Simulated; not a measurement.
# Al2O3: a line through an energy map, part 2 of 2

Aim: follow the energy of Al₂O₃ (P-6m2, No. 187; 5 atoms in the cell) along one coordinate, lattice constant c, with the other held at lattice constant a (and b) = 2.765 Å.

DFT LDA+D3(BJ), scalar-relativistic, plane waves, PAW. The steps go on from the part before.

### Step 6. The run at (2.765 Å, 7.148 Å)

input.yaml reads:

```yaml
crystal:
  lattice:
    - [2.7653, 0.0, 0.0]
    - [-1.38265, 2.3948200491, 0.0]
    - [0.0, 0.0, 7.1477]
  atoms:
    - { symbol: Al, position: [0.0, 0.0, 0.1965477898] }
    - { symbol: Al, position: [0.0, 0.0, 0.8034522102] }
    - { symbol: O, position: [0.3333333333, 0.6666666667, 0.2931655293] }
    - { symbol: O, position: [0.6666666667, 0.3333333333, 0.0] }
    - { symbol: O, position: [0.3333333333, 0.6666666667, 0.7068344707] }
basis:
  ecutwfc: 520.0
kpoints:
  mp_grid: { grid: [9, 9, 4] }
hamiltonian:
  xc: lda
  pseudopotentials: { kind: paw, paw: { folder: soft_1 } }
  dispersion: d3bj
scf:
  occupations: { method: gaussian, width: 0.05 }
output:
  forces: true
  stress: true
  eigenvalues: true
```

Run with:

```
$ dft run input.yaml --threads 1 --pin off --max-ram 2048MiB --backend cpu --events-out ev --progress --plain --runs-dir out
```

Output:

```text
Warning: <dir> the record states the generating functional pbe (its physics header spells it `PBE`), which answers neither for hamiltonian.xc's functional nor for the lda family's — results may be inconsistent (PPs are generated against a specific XC)
Warning: <dir> the record states the generating functional pbe (its physics header spells it `PBE`), which answers neither for hamiltonian.xc's functional nor for the lda family's — results may be inconsistent (PPs are generated against a specific XC)
Warning: the engine holds no damping parameters fitted to this dispersion correction and functional, so the run takes those fitted to pbe (hamiltonian.dispersion, under Limitations)
Warning: RAYON_NUM_THREADS=1 ignored (pool sized by the plan → 1); use --threads N
Engine: dft, aarch64-unknown-linux-gnu
Pseudopotentials: kind: paw
Pseudopotential: Al, paw, valence charge 3, recommended cutoff 420 eV (normal), <dir>
Pseudopotential: O, paw, valence charge 6, recommended cutoff 420 eV (normal), <dir>
Functional definition: SPW92
  exchange = slater_x
  correlation = pw_c
Crystal: 5 atoms, lattice volume = 47.335 Å³
Basis set: ecut = 520 eV, 1239 PW (Γ)
Bands: 17, of which v1, the nominal top of the filled ones, is band 12 counted from 1 (11 counted from 0)
Symmetry: 12 space group operations
Space group: P-6m2 (ITA 187), of the structure as read, at distance tolerance 3.6e-5 Å
k-points: 36 of 324 (time reversal used)
Non-local potential: Al, projectors of the file, l = 0: 2, l = 1: 2, l = 2: 1
Non-local potential: O, projectors of the file, l = 0: 2, l = 1: 2, l = 2: 1
PAW form: soft (Blöchl's): semilocal exchange-correlation on the pseudo side does not see the compensation charge
PAW frozen core: Al, regenerated for the run's functional, and the local potential with it (the file was generated under x = pbe(κ = 0.804, μ = 0.2195149727645171), c = pbe(β = 0.06672455060314922))
PAW frozen core: O, regenerated for the run's functional, and the local potential with it (the file was generated under x = pbe(κ = 0.804, μ = 0.2195149727645171), c = pbe(β = 0.06672455060314922))
PAW one-centre angular grid: Al, 110 points (default); XC on 64 Gauss nodes
PAW one-centre angular grid: O, 110 points (default); XC on 64 Gauss nodes
Initial density: superposition of atomic densities (chi_scale 0.1, normalization cell, long waves kept (reshape's long-wave potential 0.22 eV rms))
Initial wavefunctions: pseudopotential atomic-orbital guess
Functional: x = slater, c = lda
SCF iter   1: F=—  HF=-2701.791402 eV  |F-HF|=—  |Δ(HF+E_count)|=         —  Δρ=1.23e-1  dr2=6.72e0  ethr=3.10e-3  ⟨swp⟩=6.3  Hψ=3697  notcnv=0
preconditioner: auto → none  [insulator: Δε(μ)=6.610 eV  Ē_g=17.905 eV  σ=0.050 eV  W_gap=1.00  n_scr=4 (ndim 8)  ℏωp=26.4 eV  f_vac=0.000  D(μ)=0.00/eV (n_scr^D=0)  ε∞_Penn≈3.2]
SCF iter   2: F=—  HF=-2699.645589 eV  |F-HF|=—  |Δ(HF+E_count)|=    2.15e0  Δρ=3.31e-2  dr2=3.21e-1  ethr=3.10e-3  ⟨swp⟩=3.0  Hψ=1592  notcnv=0  defer=36
SCF iter   3: F=—  HF=-2699.538217 eV  |F-HF|=—  |Δ(HF+E_count)|=   1.07e-1  Δρ=1.16e-2  dr2=3.95e-2  ethr=1.34e-3  ⟨swp⟩=2.4  Hψ=991  notcnv=0  defer=36
SCF iter   4: F=—  HF=-2699.527268 eV  |F-HF|=—  |Δ(HF+E_count)|=   1.09e-2  Δρ=1.15e-3  dr2=7.71e-4  ethr=1.64e-4  ⟨swp⟩=3.0  Hψ=1097  notcnv=0  defer=36
SCF iter   5: F=—  HF=-2699.527053 eV  |F-HF|=—  |Δ(HF+E_count)|=   2.16e-4  Δρ=4.12e-4  dr2=5.50e-5  ethr=3.21e-6  ⟨swp⟩=2.0  Hψ=915  notcnv=0
automatic band count: iteration 5 solves 16 bands in place of 17: the levels show a gap, and the empty bands left out lie too high to hold charge; the band table lists the bands solved (type scf.n_extra_bands for more)
SCF iter   6: F=—  HF=-2699.527039 eV  |F-HF|=—  |Δ(HF+E_count)|=   1.41e-5  Δρ=1.13e-4  dr2=1.91e-6  ethr=2.29e-7  ⟨swp⟩=2.0  Hψ=899  notcnv=0
SCF iter   7: F=-2699.527038 eV  HF=-2699.527038 eV  |F-HF|=2.47e-10  |Δ(HF+E_count)|=   1.81e-7  Δρ=1.22e-5  dr2=2.13e-8  ethr=4.17e-10  ⟨swp⟩=7.4  Hψ=3288  notcnv=0
SCF 1 converged in 7 iterations: F = -2699.527038 eV  dr2 = 2.13e-8
SCF converged after 7 iterations
Free energy (F): -2699.527038 eV
Harris-Foulkes:  -2699.527038 eV  (|F-HF|=2.47e-10)
Internal energy: -2699.527038 eV  (E = F + TS)
E sigma→0 (E₀):  -2699.527038 eV
Fermi energy:    8.370986 eV
--- Per-component energies (eV) ---
  E_band       = -18.210921
  E_kinetic    = 568.838467
  E_local      = -1245.102259  (includes V_loc(G=0)·N_el)
  E_nonlocal   = 185.526871
  E_hartree    = 477.676526
  E_xc         = -291.974611
  E_vxc        = -338.184829  (∫ρ·V_xc dr)
  E_paw        = -1348.934308  (= ΣΔE_a)
  E_vpaw       = -144.640888  (= ΣTr[D̂ρ^β])
  E_aug_tail   = 0.000665  (compensation charges beyond the density's cutoff)
  E_ewald      = -1044.893897
  E_disp       = -1.066689  (pairwise vdW)
  E_core_change = 0.402198  (= ΣΔE_core)
  E_smearing   = -0.000000  (= −TS)
  E_closure    = -0.000000  (closes the sum)
  Σ components = -2699.527038   (vs F -2699.527038, Δ=0.00e0)
--- Forces (eV/Å), atoms counted from 1 ---
  atom   1  Al    -0.00000000    -0.00000000    -0.83767507
  atom   2  Al    -0.00000000    -0.00000000     0.83767507
  atom   3  O     -0.00000000     0.00000000     0.14513029
  atom   4  O     -0.00000000    -0.00000000     0.00000000
  atom   5  O      0.00000000     0.00000000    -0.14513029
  max |Σ_I F_I| component: 1.48e-16 eV/Å
--- Stress (GPa, compression-positive) ---
       12.630627       0.000000       0.000000
        0.000000      12.630627       0.000000
        0.000000       0.000000      -7.429434
  P = ⅓ Tr σ = 5.9439 GPa (59.439 kbar)
--- Band table (eV; the first three rows and the last of 36) ---
  k-point 0: bands = ["-13.5105", "-12.3558", "-11.1221", "0.0743", "2.5924", "4.1022", "4.1022", "4.3492", "4.3492", "5.1548", "5.1548", "5.5103", "11.0808", "13.9636", "14.9729", "17.9631"]
  k-point 1: bands = ["-13.4933", "-12.4062", "-11.0821", "-0.0805", "3.0154", "4.1155", "4.1155", "4.3311", "4.3311", "5.1367", "5.1597", "5.1597", "11.3560", "13.8088", "14.7932", "18.2684"]
  k-point 2: bands = ["-13.4749", "-12.4554", "-11.0444", "-0.2126", "3.6164", "4.1313", "4.1313", "4.3106", "4.3106", "4.5698", "5.1645", "5.1645", "11.6760", "13.5660", "14.6756", "18.5375"]
  k-point 35: bands = ["-10.8683", "-10.8335", "-10.7804", "-0.0784", "0.0101", "1.1415", "1.2636", "1.3763", "2.4669", "3.8313", "3.9354", "5.6234", "15.1124", "16.2815", "16.2838", "17.8709"]
```

Run time: 7.1 s. Hardware: 1 thread of Arm Neoverse N1, shared host; peak memory 0.31 GiB.

That is 21 meV/atom from the zero.

### Step 7. The run at (2.765 Å, 7.356 Å)

input.yaml, as its differences from that of step 6:

```diff
@@ -4,3 +4,3 @@
     - [-1.38265, 2.3948200491, 0.0]
-    - [0.0, 0.0, 7.1477]
+    - [0.0, 0.0, 7.3559]
   atoms:
```

Run with:

```
$ dft run input.yaml --threads 1 --pin off --max-ram 2048MiB --backend cpu --events-out ev --progress --plain --runs-dir out
```

Output:

```text
Warning: <dir> the record states the generating functional pbe (its physics header spells it `PBE`), which answers neither for hamiltonian.xc's functional nor for the lda family's — results may be inconsistent (PPs are generated against a specific XC)
Warning: <dir> the record states the generating functional pbe (its physics header spells it `PBE`), which answers neither for hamiltonian.xc's functional nor for the lda family's — results may be inconsistent (PPs are generated against a specific XC)
Warning: the engine holds no damping parameters fitted to this dispersion correction and functional, so the run takes those fitted to pbe (hamiltonian.dispersion, under Limitations)
Warning: RAYON_NUM_THREADS=1 ignored (pool sized by the plan → 1); use --threads N
Engine: dft, aarch64-unknown-linux-gnu
Pseudopotentials: kind: paw
Pseudopotential: Al, paw, valence charge 3, recommended cutoff 420 eV (normal), <dir>
Pseudopotential: O, paw, valence charge 6, recommended cutoff 420 eV (normal), <dir>
Functional definition: SPW92
  exchange = slater_x
  correlation = pw_c
Crystal: 5 atoms, lattice volume = 48.714 Å³
Basis set: ecut = 520 eV, 1335 PW (Γ)
Bands: 17, of which v1, the nominal top of the filled ones, is band 12 counted from 1 (11 counted from 0)
Symmetry: 12 space group operations
Space group: P-6m2 (ITA 187), of the structure as read, at distance tolerance 3.7e-5 Å
k-points: 36 of 324 (time reversal used)
Non-local potential: Al, projectors of the file, l = 0: 2, l = 1: 2, l = 2: 1
Non-local potential: O, projectors of the file, l = 0: 2, l = 1: 2, l = 2: 1
PAW form: soft (Blöchl's): semilocal exchange-correlation on the pseudo side does not see the compensation charge
PAW frozen core: Al, regenerated for the run's functional, and the local potential with it (the file was generated under x = pbe(κ = 0.804, μ = 0.2195149727645171), c = pbe(β = 0.06672455060314922))
PAW frozen core: O, regenerated for the run's functional, and the local potential with it (the file was generated under x = pbe(κ = 0.804, μ = 0.2195149727645171), c = pbe(β = 0.06672455060314922))
PAW one-centre angular grid: Al, 110 points (default); XC on 64 Gauss nodes
PAW one-centre angular grid: O, 110 points (default); XC on 64 Gauss nodes
Initial density: superposition of atomic densities (chi_scale 0.1, normalization cell, long waves kept (reshape's long-wave potential 0.24 eV rms))
Initial wavefunctions: pseudopotential atomic-orbital guess
Functional: x = slater, c = lda
SCF iter   1: F=—  HF=-2701.582961 eV  |F-HF|=—  |Δ(HF+E_count)|=         —  Δρ=1.18e-1  dr2=6.47e0  ethr=3.10e-3  ⟨swp⟩=6.4  Hψ=3733  notcnv=0
preconditioner: auto → none  [insulator: Δε(μ)=6.153 eV  Ē_g=17.590 eV  σ=0.050 eV  W_gap=1.00  n_scr=4 (ndim 8)  ℏωp=26.1 eV  f_vac=0.001  D(μ)=0.00/eV (n_scr^D=0)  ε∞_Penn≈3.2]
SCF iter   2: F=—  HF=-2699.542705 eV  |F-HF|=—  |Δ(HF+E_count)|=    2.04e0  Δρ=3.25e-2  dr2=3.30e-1  ethr=3.10e-3  ⟨swp⟩=3.0  Hψ=1590  notcnv=0  defer=36
SCF iter   3: F=—  HF=-2699.434901 eV  |F-HF|=—  |Δ(HF+E_count)|=   1.08e-1  Δρ=1.13e-2  dr2=3.98e-2  ethr=1.37e-3  ⟨swp⟩=2.6  Hψ=1037  notcnv=0  defer=36
SCF iter   4: F=—  HF=-2699.424214 eV  |F-HF|=—  |Δ(HF+E_count)|=   1.07e-2  Δρ=1.24e-3  dr2=8.90e-4  ethr=1.66e-4  ⟨swp⟩=3.0  Hψ=1099  notcnv=0  defer=36
SCF iter   5: F=—  HF=-2699.423968 eV  |F-HF|=—  |Δ(HF+E_count)|=   2.46e-4  Δρ=4.38e-4  dr2=6.87e-5  ethr=3.71e-6  ⟨swp⟩=2.1  Hψ=919  notcnv=0
automatic band count: iteration 5 solves 16 bands in place of 17: the levels show a gap, and the empty bands left out lie too high to hold charge; the band table lists the bands solved (type scf.n_extra_bands for more)
SCF iter   6: F=—  HF=-2699.423950 eV  |F-HF|=—  |Δ(HF+E_count)|=   1.78e-5  Δρ=1.18e-4  dr2=2.60e-6  ethr=2.86e-7  ⟨swp⟩=2.0  Hψ=900  notcnv=0
SCF iter   7: F=-2699.423950 eV  HF=-2699.423950 eV  |F-HF|=3.21e-9  |Δ(HF+E_count)|=   3.95e-7  Δρ=1.10e-5  dr2=2.38e-8  ethr=4.17e-10  ⟨swp⟩=5.6  Hψ=3469  notcnv=0
SCF 1 converged in 7 iterations: F = -2699.423950 eV  dr2 = 2.38e-8
SCF converged after 7 iterations
Free energy (F): -2699.423950 eV
Harris-Foulkes:  -2699.423950 eV  (|F-HF|=3.21e-9)
Internal energy: -2699.423950 eV  (E = F + TS)
E sigma→0 (E₀):  -2699.423950 eV
Fermi energy:    7.860800 eV
--- Per-component energies (eV) ---
  E_band       = -25.302739
  E_kinetic    = 566.612938
  E_local      = -1271.051784  (includes V_loc(G=0)·N_el)
  E_nonlocal   = 185.005661
  E_hartree    = 487.795776
  E_xc         = -291.368843
  E_vxc        = -337.429384  (∫ρ·V_xc dr)
  E_paw        = -1348.405616  (= ΣΔE_a)
  E_vpaw       = -144.030520  (= ΣTr[D̂ρ^β])
  E_aug_tail   = 0.000669  (compensation charges beyond the density's cutoff)
  E_ewald      = -1027.378880
  E_disp       = -1.036068  (pairwise vdW)
  E_core_change = 0.402198  (= ΣΔE_core)
  E_smearing   = -0.000000  (= −TS)
  E_closure    = 0.000000  (closes the sum)
  Σ components = -2699.423950   (vs F -2699.423950, Δ=0.00e0)
--- Forces (eV/Å), atoms counted from 1 ---
  atom   1  Al    -0.00000000     0.00000000    -1.09205600
  atom   2  Al    -0.00000000     0.00000000     1.09205600
  atom   3  O      0.00000000    -0.00000000    -0.26075684
  atom   4  O     -0.00000000     0.00000000    -0.00000000
  atom   5  O     -0.00000000    -0.00000000     0.26075684
  max |Σ_I F_I| component: 3.52e-16 eV/Å
--- Stress (GPa, compression-positive) ---
       10.740543      -0.000000      -0.000000
        0.000000      10.740543      -0.000000
       -0.000000      -0.000000     -16.340129
  P = ⅓ Tr σ = 1.7137 GPa (17.137 kbar)
--- Band table (eV; the first three rows and the last of 36) ---
  k-point 0: bands = ["-13.6496", "-12.7318", "-11.4443", "-0.2997", "2.1920", "3.8414", "3.8414", "4.0026", "4.0026", "5.0038", "5.0263", "5.0263", "10.5534", "13.6611", "14.2953", "17.2808"]
  k-point 1: bands = ["-13.6332", "-12.7712", "-11.4163", "-0.4289", "2.5630", "3.8527", "3.8527", "3.9891", "3.9891", "4.6636", "5.0286", "5.0286", "10.8255", "13.3662", "14.2888", "17.4969"]
  k-point 2: bands = ["-13.6157", "-12.8107", "-11.3894", "-0.5409", "3.0644", "3.8668", "3.8668", "3.9729", "3.9729", "4.1824", "5.0308", "5.0308", "11.1475", "13.0234", "14.2901", "17.6746"]
  k-point 35: bands = ["-11.2362", "-11.2082", "-10.8593", "-0.2148", "-0.1664", "0.9084", "0.9719", "1.0594", "2.1269", "3.4770", "3.5734", "5.1329", "14.3963", "15.4446", "15.9226", "17.0067"]
```

It took 7.6 s on 1 thread of Arm Neoverse N1, shared host; peak memory 0.31 GiB.

On the map this point reads 42 meV/atom.

### Step 8. The run at (2.765 Å, 7.564 Å)

input.yaml, as its differences from that of step 7:

```diff
@@ -4,3 +4,3 @@
     - [-1.38265, 2.3948200491, 0.0]
-    - [0.0, 0.0, 7.3559]
+    - [0.0, 0.0, 7.5641]
   atoms:
```

Run with:

```
$ dft run input.yaml --threads 1 --pin off --max-ram 2048MiB --backend cpu --events-out ev --progress --plain --runs-dir out
```

Output:

```text
[... 36 lines left out ...]
SCF 1 converged in 7 iterations: F = -2699.248807 eV  dr2 = 2.27e-8
SCF converged after 7 iterations
Free energy (F): -2699.248807 eV
Harris-Foulkes:  -2699.248807 eV  (|F-HF|=3.03e-9)
Internal energy: -2699.248807 eV  (E = F + TS)
E sigma→0 (E₀):  -2699.248807 eV
Fermi energy:    7.478769 eV
--- Per-component energies (eV) ---
  E_band       = -31.911252
  E_kinetic    = 564.503292
  E_local      = -1296.806657  (includes V_loc(G=0)·N_el)
  E_nonlocal   = 184.522171
  E_hartree    = 498.006735
  E_xc         = -290.789666
  E_vxc        = -336.705781  (∫ρ·V_xc dr)
  E_paw        = -1347.893263  (= ΣΔE_a)
  E_vpaw       = -143.436716  (= ΣTr[D̂ρ^β])
  E_aug_tail   = 0.000671  (compensation charges beyond the density's cutoff)
  E_ewald      = -1010.187167
  E_disp       = -1.007120  (pairwise vdW)
  E_core_change = 0.402198  (= ΣΔE_core)
  E_smearing   = -0.000000  (= −TS)
  E_closure    = 0.000000  (closes the sum)
  Σ components = -2699.248807   (vs F -2699.248807, Δ=0.00e0)
--- Forces (eV/Å), atoms counted from 1 ---
  atom   1  Al     0.00000000    -0.00000000    -1.28727514
  atom   2  Al     0.00000000    -0.00000000     1.28727514
  atom   3  O     -0.00000000     0.00000000    -0.65593048
  atom   4  O      0.00000000    -0.00000000     0.00000000
  atom   5  O     -0.00000000     0.00000000     0.65593048
  max |Σ_I F_I| component: 1.67e-16 eV/Å
--- Stress (GPa, compression-positive) ---
        9.240392       0.000000       0.000000
        0.000000       9.240392       0.000000
        0.000000       0.000000     -24.198753
  P = ⅓ Tr σ = -1.9060 GPa (-19.060 kbar)
--- Band table (eV; the first three rows and the last of 36) ---
  k-point 0: bands = ["-13.7994", "-13.0883", "-11.7159", "-0.6440", "1.7985", "3.5687", "3.5687", "3.6757", "3.6757", "4.5265", "4.9437", "4.9437", "10.0114", "13.3770", "13.6373", "16.6525"]
  k-point 1: bands = ["-13.7840", "-13.1192", "-11.6970", "-0.7525", "2.1218", "3.5778", "3.5778", "3.6656", "3.6656", "4.2196", "4.9447", "4.9447", "10.2758", "12.8876", "13.8661", "16.7730"]
  k-point 2: bands = ["-13.7672", "-13.1508", "-11.6785", "-0.8479", "2.5386", "3.5896", "3.5896", "3.6528", "3.6528", "3.8121", "4.9457", "4.9457", "10.5898", "12.4900", "13.9554", "16.8642"]
  k-point 35: bands = ["-11.5870", "-11.5645", "-10.9196", "-0.4311", "-0.2656", "0.5692", "0.5932", "0.9935", "1.8421", "3.1619", "3.2219", "4.6780", "13.7130", "14.6402", "15.5424", "16.2005"]
```

It took 7.9 s on 1 thread of Arm Neoverse N1, shared host; peak memory 0.31 GiB.

On the map this point reads 77 meV/atom.

### Step 9. Results

This closing draws on all 2 parts.

```
lattice constant c (Å)  step  energy (meV/atom)  slope (meV/atom per Å)  pressure (GPa)  band gap on the k-mesh (eV)  largest force on an atom (eV/Å)
                 6.315     3                127                    −352            31.4                         5.01                             1.80
                 6.523     4                 67                    −227            23.4                         5.20                             1.39
                 6.731     5                 31                    −118            16.7                         5.33                             0.98
                 6.940     –                 17                     −22            10.9                         5.40                             0.56
                 7.148     6                 21                      61             5.9                         5.42                             0.84
                 7.356     7                 42                     135             1.7                         5.39                             1.09
                 7.564     8                 77                     200            −1.9                         5.07                             1.29
```

Energies count from the relaxed crystal. Rows without a step come from runs not printed here or follow by symmetry. Slopes come from the forces (and the stress, where the cell changes), not from differences of energies.

Along the line the energy is lowest at 6.940 Å, 17 meV/atom from the zero. A fit to energies and slopes at the lowest point and its two neighbours puts the minimum at 6.9926 Å, with a curvature of about 410 meV/atom per Å². The highest point computed, at 6.315 Å, lies 110 meV/atom above the lowest. This is one cut through a surface in two coordinates; the map's lowest point lies off it. A rigid map gives upper bounds: relaxing the other coordinates can only lower a point.

The gaps are Kohn-Sham values of a semilocal functional, not quasiparticle or optical gaps. Such gaps usually fall short of the measured ones.
